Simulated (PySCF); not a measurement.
# CaH (SMILES [CaH]): U-r2SCAN/STO-3G

Aim: the vertical doublet–quartet gap of CaH at U-r2SCAN/STO-3G, from 2 runs. Input form: a Python script.

Program for the calculation: PySCF 2.14.0.

10 further runs of the same task are left out: 10 set aside as unsound or not needed.

### Step 1. Starting point

The species is CaH (2 atoms), meant as a doublet with charge 0. As SMILES, `[CaH]`. The coordinates come from a PBE0-D4/def2-TZVP relaxation.

Bond lengths: Ca1–H2 1.990 Å.

### Step 2. The energy at U-r2SCAN/STO-3G

calc.py

```python
from pyscf import gto, dft

molecule = gto.M(
    atom='Ca 0.000000 0.000000 0.020040; H -0.000000 -0.000000 2.009840',
    spin=1,
    verbose=4,
    basis='sto-3g',
    max_memory=1860,
)

ks = dft.UKS(molecule)
ks.xc = 'r2scan'
ks.grids.level = 5
ks.conv_tol = 1e-10
ks.kernel()
if not ks.converged:
    ks = ks.newton().run(ks.mo_coeff, ks.mo_occ)

energy = ks.e_tot
print(f'total energy: {energy:.8f} hartree')
```

The run is started by

```
$ OMP_NUM_THREADS=1 python calc.py
```

Standard output:

```text
PySCF version 2.14.0

[INPUT] num. atoms = 2
[INPUT] num. electrons = 21
[INPUT] charge = 0
[INPUT] spin (= nelec alpha-beta = 2S) = 1
[INPUT] symmetry False subgroup None
[INPUT] Mole.unit = angstrom
[INPUT] Symbol           X                Y                Z      unit          X                Y                Z       unit  Magmom
[INPUT]  1 Ca     0.000000000000   0.000000000000   0.020040000000 AA    0.000000000000   0.000000000000   0.037870111536 Bohr   0.0
[INPUT]  2 H      0.000000000000   0.000000000000   2.009840000000 AA    0.000000000000   0.000000000000   3.798047154196 Bohr   0.0

nuclear repulsion = 5.31889849150669
number of shells = 8
number of NR pGTOs = 42
number of NR cGTOs = 14
basis = sto-3g
ecp = {}

******** <class 'pyscf.dft.uks.UKS'> ********
method = UKS
initial guess = minao
damping factor = 0
level_shift factor = 0
DIIS = <class 'pyscf.scf.diis.CDIIS'>
diis_start_cycle = 1
diis_space = 8
diis_damp = 0
SCF conv_tol = 1e-10
SCF conv_tol_grad = None
SCF max_cycles = 50
direct_scf = True
direct_scf_tol = 1e-13
number electrons alpha = 11  beta = 10
XC library pyscf.dft.libxc version 7.0.0
    S. Lehtola, C. Steigemann, M. J.T. Oliveira, and M. A.L. Marques.,  SoftwareX 7, 1–5 (2018)
XC functionals = r2scan
    J. W. Furness, A. D. Kaplan, J. Ning, J. P. Perdew, and J. Sun.,  J. Phys. Chem. Lett. 11, 8208-8215 (2020)
    J. W. Furness, A. D. Kaplan, J. Ning, J. P. Perdew, and J. Sun.,  J. Phys. Chem. Lett. 11, 9248-9248 (2020)
    J. W. Furness, A. D. Kaplan, J. Ning, J. P. Perdew, and J. Sun.,  J. Phys. Chem. Lett. 11, 8208-8215 (2020)
    J. W. Furness, A. D. Kaplan, J. Ning, J. P. Perdew, and J. Sun.,  J. Phys. Chem. Lett. 11, 9248-9248 (2020)
radial grids:
    Treutler-Ahlrichs [JCP 102, 346 (1995); DOI:10.1063/1.469408] (M4) radial grids

becke partition: Becke, JCP 88, 2547 (1988); DOI:10.1063/1.454033
pruning grids: <function nwchem_prune>
grids dens level: 5
symmetrized grids: False
atomic radii adjust function: <function treutler_atomic_radii_adjust>
small_rho_cutoff = 0
Set gradient conv threshold to 1e-05
tot grids = 68280
init E= -670.727714669957
[... the frontier-level lines of each cycle are left out ...]


cycle= 1 E= -671.183909835697  delta_E= -0.456  |g|= 0.132  |ddm|=  1.4
cycle= 2 E= -671.166116193269  delta_E= 0.0178  |g|= 0.168  |ddm|= 0.974
cycle= 3 E= -671.213251313023  delta_E= -0.0471  |g|= 0.00596  |ddm|= 0.552
cycle= 4 E= -671.213361977673  delta_E= -0.000111  |g|= 0.00235  |ddm|= 0.0327
cycle= 5 E= -671.213382392628  delta_E= -2.04e-05  |g|= 0.000897  |ddm|= 0.0146
cycle= 6 E= -671.213385978654  delta_E= -3.59e-06  |g|= 6.07e-05  |ddm|= 0.00922
cycle= 7 E= -671.213385983072  delta_E= -4.42e-09  |g|= 1.5e-05  |ddm|= 0.000138
cycle= 8 E= -671.213385983405  delta_E= -3.34e-10  |g|= 8.08e-07  |ddm|= 4.56e-05
cycle= 9 E= -671.213385983407  delta_E= -1.48e-12  |g|= 1.4e-08  |ddm|= 2.96e-06
Extra cycle  E= -671.213385983407  delta_E=    0  |g|= 6.4e-09  |ddm|= 6.82e-08
converged SCF energy = -671.213385983407  <S^2> = 0.75842809  2S+1 = 2.0084104
total energy: -671.21338598 hartree
```

Run time: 2.4 s. Hardware: 1 thread of Arm Neoverse V1, shared host; peak memory 0.18 GiB.

### Step 3. The quartet, same level

calc.py

```python
from pyscf import gto, dft

mol = gto.Mole()
mol.atom = [
    ('Ca', (0.000000, 0.000000, 0.020040)),
    ('H', (-0.000000, -0.000000, 2.009840)),
]
mol.verbose = 3
mol.basis = 'sto-3g'
mol.spin = 3
mol.max_memory = 1860
mol.build()

ks = dft.UKS(mol)
ks.xc = 'r2scan'
ks.grids.level = 5
ks.conv_tol = 1e-10
ks.kernel()
if not ks.converged:
    ks = ks.newton().run(ks.mo_coeff, ks.mo_occ)

etot = ks.e_tot
print(f'total energy: {etot:.8f} hartree')
```

The run is started by

```
$ OMP_NUM_THREADS=1 python calc.py
```

Standard output:

```text
WARN: HOMO 0.0230541633217581 >= LUMO -0.270752260436448

WARN: HOMO 0.0382722630131659 >= LUMO -0.132875117888392

WARN: HOMO 0.0346935321634453 >= LUMO -0.0964725828368701

WARN: HOMO 0.0351267600183128 >= LUMO -0.0961882568246629

WARN: HOMO 0.0350969728785881 >= LUMO -0.096319890871506

WARN: HOMO 0.0350985196956828 >= LUMO -0.0963060002388333

WARN: HOMO 0.0350985117433122 >= LUMO -0.0963054677417585

WARN: HOMO 0.0350985120508932 >= LUMO -0.0963054715827611

converged SCF energy = -671.025061004606  <S^2> = 3.7501195  2S+1 = 4.0000598
total energy: -671.02506100 hartree
```

It took 2.1 s on 1 thread of Arm Neoverse V1, shared host; peak memory 0.18 GiB.

### Step 4. Outcome

At U-r2SCAN/STO-3G:

```
                                        quantity          value
                           doublet: total energy  -671.21339 Eh
                          doublet: dipole moment         1.58 D
     doublet: HOMO energy (highest over α and β)       -1.78 eV
      doublet: LUMO energy (lowest over α and β)        0.32 eV
                                   doublet: ⟨S²⟩          0.758
                           quartet: total energy  -671.02506 Eh
                          quartet: dipole moment         2.73 D
     quartet: HOMO energy (highest over α and β)        0.96 eV
                                   quartet: ⟨S²⟩          3.750
vertical energy of the quartet above the doublet       5.125 eV
```

**Reading.** At this shape the quartet lies 5.12 eV (118 kcal/mol) above the doublet. In a minimal basis such a difference can be off by several eV, whatever the method.
